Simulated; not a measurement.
# B₂Br₂F₄: a spread of methods and bases, part 2 of 2

Gaussian basis; the settings change from run to run. Earlier steps stand in the parts before.

## Step 7: B3LYP5/6-31G*

This run has multiplicity 3.

in.yaml

```yaml
crystal:
  periodic: [false, false, false]
  atoms:
    - {symbol: F, position_ang: [1.889565, -1.390173, 0.523179]}
    - {symbol: B, position_ang: [0.602847, -1.129559, 0.681278]}
    - {symbol: F, position_ang: [-0.134773, -1.900692, 1.462192]}
    - {symbol: Br, position_ang: [-0.339205, -0.929943, -1.241034]}
    - {symbol: B, position_ang: [-0.602876, 1.129640, -0.681135]}
    - {symbol: F, position_ang: [-1.889942, 1.387500, -0.521312]}
    - {symbol: F, position_ang: [0.132092, 1.902378, -1.462971]}
    - {symbol: Br, position_ang: [0.342292, 0.930848, 1.239802]}
basis:
  gaussian: {orbitals: "6-31G*"}
magnetization: {spin_polarized: true, initial_magnetization: 2}
hamiltonian: {xc: {name: B3LYP5}}
output: {forces: true}
```

Command:

```sh
$ dft run in.yaml --threads 4 --pin off --events-out ev --progress --plain --max-ram 11315MiB
```

The log of the run, shortened:

```text
Functional definition: B3LYP5
  name "B3LYP5"
  cite "Stephens, Devlin, Chabalowski & Frisch, J. Phys. Chem. 98, 11623 (1994) doi:10.1021/j100096a001"
  cite "Becke, Phys. Rev. A 38, 3098 (1988) doi:10.1103/PhysRevA.38.3098"
  cite "Lee, Yang & Parr, Phys. Rev. B 37, 785 (1988) doi:10.1103/PhysRevB.37.785"
  cite "Vosko, Wilk & Nusair, Can. J. Phys. 58, 1200 (1980) doi:10.1139/p80-159"
[...]
1444 factors; integrals over basis functions are off by at most 8.9e-4 eV
[...]
mean field -152286.76337940 eV, -5596.4353305173 hartree, gradient 2.2e-7 eV, S^2 2.006125; 9 other end points of the search recorded, 0 dependent functions left out
[...]
reference -152286.76358967 eV, -5596.4353382447 hartree; 59, 57 occupied and 101, 103 virtual orbitals, 1444 factors
Total energy: -152286.76358967 eV, -5596.4353382447 hartree
Atom 0 at     1.889565    -1.390173     0.523179 Å, force     0.861383    -0.393836     0.059138 eV/Å
Atom 1 at     0.602847    -1.129559     0.681278 Å, force     0.262602    -0.505271     0.307526 eV/Å
Atom 2 at    -0.134773    -1.900692     1.462192 Å, force    -0.285445    -0.684935     0.592522 eV/Å
Atom 3 at    -0.339205    -0.929943    -1.241034 Å, force    -0.391603    -1.084437    -1.452505 eV/Å
Atom 4 at    -0.602876     1.129640    -0.681135 Å, force    -0.275957     0.501426    -0.302167 eV/Å
Atom 5 at    -1.889942     1.387500    -0.521312 Å, force    -0.861301     0.394777    -0.058699 eV/Å
Atom 6 at     0.132092     1.902378    -1.462971 Å, force     0.285356     0.684907    -0.591309 eV/Å
Atom 7 at     0.342292     0.930848     1.239802 Å, force     0.404964     1.087369     1.445494 eV/Å
Dipole moment:     0.000027    -0.000009    -0.000055 e Å
```

Run time: 40 s. Hardware: 4 threads of Arm Neoverse V2, shared host; peak memory 0.91 GiB.

Largest force 1.854 eV/Å, dipole 0.00 D, ⟨S²⟩ 2.006.

## Step 8: SPW92/STO-3G

Set apart from the defaults: relativity set to none.

in.yaml: that of step 7 with these lines changed.

```diff
@@ -12,5 +12,4 @@
 basis:
-  gaussian: {orbitals: "6-31G*"}
-magnetization: {spin_polarized: true, initial_magnetization: 2}
-hamiltonian: {xc: {name: B3LYP5}}
+  gaussian: {orbitals: STO-3G}
+hamiltonian: {xc: {name: SPW92}, pseudopotentials: {relativity: none}}
 output: {forces: true}
```

Launched as before.

The log of the run, shortened:

```text
Functional definition: SPW92
  name "SPW92"
  cite "Dirac, Proc. Camb. Phil. Soc. 26, 376 (1930) doi:10.1017/S0305004100016108"
  cite "Slater, Phys. Rev. 81, 385 (1951) doi:10.1103/PhysRev.81.385"
  cite "Perdew & Wang, Phys. Rev. B 45, 13244 (1992) doi:10.1103/PhysRevB.45.13244"
[...]
804 factors; integrals over basis functions are off by at most 3.7e-5 eV
[...]
mean field -150324.71350965 eV, -5524.3313277292 hartree, gradient 7.4e-5 eV, S^2 0.000000; 0 other end points of the search recorded, 0 dependent functions left out
[...]
reference -150324.71352363 eV, -5524.3313282430 hartree; 58, 58 occupied and 8, 8 virtual orbitals, 804 factors
Total energy: -150324.71352363 eV, -5524.3313282430 hartree
Atom 0 at     1.889565    -1.390173     0.523179 Å, force     0.305143     0.002292    -0.083674 eV/Å
Atom 1 at     0.602847    -1.129559     0.681278 Å, force     0.177771    -0.332733     0.199668 eV/Å
Atom 2 at    -0.134773    -1.900692     1.462192 Å, force    -0.233991    -0.133691     0.166438 eV/Å
Atom 3 at    -0.339205    -0.929943    -1.241034 Å, force    -0.102691    -0.277045    -0.371945 eV/Å
Atom 4 at    -0.602876     1.129640    -0.681135 Å, force    -0.177412     0.331576    -0.202025 eV/Å
Atom 5 at    -1.889942     1.387500    -0.521312 Å, force    -0.304430    -0.001749     0.085645 eV/Å
Atom 6 at     0.132092     1.902378    -1.462971 Å, force     0.233336     0.135198    -0.164789 eV/Å
Atom 7 at     0.342292     0.930848     1.239802 Å, force     0.102275     0.276152     0.370682 eV/Å
Dipole moment:    -0.000095     0.000050     0.000142 e Å
```

It took 0.65 s on 4 threads of Arm Neoverse V2, shared host.

Largest force 0.475 eV/Å, dipole 0.00 D.

## Step 9: PBE-QIDH/cc-pVTZ

This run has atoms shaken by 0.03 Å, density fitting with def2-universal-jkfit.

in.yaml

```yaml
crystal:
  periodic: [false, false, false]
  atoms:
    - {symbol: F, position_ang: [1.861829, -1.398522, 0.572513]}
    - {symbol: B, position_ang: [0.591715, -1.156083, 0.693739]}
    - {symbol: F, position_ang: [-0.112431, -1.911260, 1.426035]}
    - {symbol: Br, position_ang: [-0.345060, -0.952225, -1.272020]}
    - {symbol: B, position_ang: [-0.607885, 1.108034, -0.703085]}
    - {symbol: F, position_ang: [-1.881693, 1.416843, -0.545511]}
    - {symbol: F, position_ang: [0.117456, 1.926593, -1.474107]}
    - {symbol: Br, position_ang: [0.333065, 0.975969, 1.241387]}
basis:
  gaussian: {orbitals: cc-pVTZ, fitting: {mean_field: def2-universal-jkfit}}
hamiltonian: {xc: {name: PBE-QIDH}}
```

Same command.

The log of the run, shortened:

```text
Functional definition: PBE-QIDH
  name "PBE-QIDH"
  cite "Brémond, Sancho-García, Pérez-Jiménez & Adamo, J. Chem. Phys. 141, 031101 (2014) doi:10.1063/1.4890314"
  cite "Perdew, Burke & Ernzerhof, Phys. Rev. Lett. 77, 3865 (1996) doi:10.1103/PhysRevLett.77.3865"
[...]
990 factors; integrals over basis functions are off by at most 8.9e-1 eV
[...]
mean field -152263.65223744 eV, -5595.5860117154 hartree, gradient 4.9e-6 eV, S^2 0.000000; 0 other end points of the search recorded, 0 dependent functions left out
24 core orbitals not correlated: weight in the atoms' cores, before any rotation towards them, 1.000 or more for the frozen orbitals, at most 0.000 for the correlated occupied ones
reference -152263.65224870 eV, -5595.5860121294 hartree; 34, 34 occupied and 208, 208 virtual orbitals, 990 factors
second order -50.27112246 eV of doubles, -0.00000000 eV of singles
Total energy: -152280.40928952 eV, -5596.2018220212 hartree
```

Wall time 8.5 s (4 threads of Arm Neoverse V2, shared host); peak memory 0.75 GiB.

## Step 10: r2SCAN50/def2-TZVPD

Set apart from the defaults: charge -1, multiplicity 2, D4 dispersion.

in.yaml

```yaml
crystal:
  periodic: [false, false, false]
  atoms:
    - {symbol: F, position_ang: [1.889565, -1.390173, 0.523179]}
    - {symbol: B, position_ang: [0.602847, -1.129559, 0.681278]}
    - {symbol: F, position_ang: [-0.134773, -1.900692, 1.462192]}
    - {symbol: Br, position_ang: [-0.339205, -0.929943, -1.241034]}
    - {symbol: B, position_ang: [-0.602876, 1.129640, -0.681135]}
    - {symbol: F, position_ang: [-1.889942, 1.387500, -0.521312]}
    - {symbol: F, position_ang: [0.132092, 1.902378, -1.462971]}
    - {symbol: Br, position_ang: [0.342292, 0.930848, 1.239802]}
basis:
  gaussian: {orbitals: def2-TZVPD}
total_charge: -1
magnetization: {spin_polarized: true, initial_magnetization: 1}
hamiltonian: {xc: {name: r2SCAN50}, dispersion: d4}
output: {forces: true}
```

Launched as before.

The log of the run, shortened:

```text
Functional definition: r2SCAN50
  name "r2SCAN50"
  cite "Bursch, Neugebauer, Ehlert & Grimme, J. Chem. Phys. 156, 134105 (2022) doi:10.1063/5.0086040"
  cite "Furness, Kaplan, Ning, Perdew & Sun, J. Phys. Chem. Lett. 11, 8208 (2020) doi:10.1021/acs.jpclett.0c02405"
  cite "Furness, Kaplan, Ning, Perdew & Sun, J. Phys. Chem. Lett. 11, 9248 (2020) doi:10.1021/acs.jpclett.0c03077"
  parent r2scan
[...]
2282 factors; their error is unknown
[...]
mean field -152317.02824279 eV, -5597.5475437328 hartree, gradient 3.2e-6 eV, S^2 0.763712; 4 other end points of the search recorded, 0 dependent functions left out
[...]
reference -152317.02827109 eV, -5597.5475447728 hartree; 59, 58 occupied and 289, 290 virtual orbitals, 2282 factors
Total energy: -152317.12500370 eV, -5597.5510996306 hartree
Atom 0 at     1.889565    -1.390173     0.523179 Å, force     0.540925    -0.698035     0.375843 eV/Å
Atom 1 at     0.602847    -1.129559     0.681278 Å, force    -0.366955     0.690358    -0.418321 eV/Å
Atom 2 at    -0.134773    -1.900692     1.462192 Å, force     0.242764    -0.773191     0.514131 eV/Å
Atom 3 at    -0.339205    -0.929943    -1.241034 Å, force    -0.221219    -0.604359    -0.806272 eV/Å
Atom 4 at    -0.602876     1.129640    -0.681135 Å, force     0.370159    -0.690716     0.414828 eV/Å
Atom 5 at    -1.889942     1.387500    -0.521312 Å, force    -0.542271     0.697993    -0.373688 eV/Å
Atom 6 at     0.132092     1.902378    -1.462971 Å, force    -0.245081     0.773733    -0.512128 eV/Å
Atom 7 at     0.342292     0.930848     1.239802 Å, force     0.221679     0.604217     0.805607 eV/Å
Dipole moment:     0.000073    -0.000020    -0.000117 e Å
```

It took 1.7 min on 4 threads of Arm Neoverse V2, shared host; peak memory 2.5 GiB.

Largest force 1.032 eV/Å, ⟨S²⟩ 0.764.

## Step 11: All runs side by side

| level | charge | multiplicity | geometry | functions | energy (eV) | time |
| --- | --- | --- | --- | --- | --- | --- |
| LC-wPBE/6-31G* | 0 | 1 | relaxed | 160 | -152277.308 | 2.4 s |
| B97/def2-TZVP | 0 | 1 | shaken | 282 | -152314.912 | 11 s |
| wB97X/cc-pVTZ | 0 | 1 | shaken | 266 | -152325.034 | 19 s |
| B3LYP/def2-mTZVPP | 0 | 1 | relaxed | 206 | -152327.088 | 6 s |
| HSE06/def2-mTZVPP | 0 | 1 | scaled | 206 | -152296.745 | 7 s |
| B3LYP5/6-31G* | 0 | 3 | relaxed | 160 | -152286.764 | 40 s |
| SPW92/STO-3G | 0 | 1 | relaxed | 66 | -150324.714 | 0.65 s |
| PBE-QIDH/cc-pVTZ | 0 | 1 | shaken | 266 | -152280.409 | 8.5 s |
| r2SCAN50/def2-TZVPD | -1 | 2 | relaxed | 348 | -152317.125 | 1.7 min |

## Step 12: Results

The summary covers parts 1 to 2.

| quantity | value |
| --- | --- |
| runs | 9 |
| quickest | SPW92/STO-3G, 0.65 s |
| slowest | r2SCAN50/def2-TZVPD, 1.7 min |
| spread of total energies, same state and geometry | 2002.4 eV |
| dipole, same state and geometry | 0.00 to 0.00 D |

Run time spans a factor of 159, from SPW92/STO-3G to r2SCAN50/def2-TZVPD. The jobs differ in tasks and options as well as level. Total energies at one charge and spin differ by 2002 eV between levels, so only differences within one level mean anything. At the PBE0-D4/def2-TZVP geometry and in the same state, the sound runs without point charges leave forces up to 0.49 eV/Å (B3LYP/def2-mTZVPP), against 10.0 eV/Å where the atoms were moved.
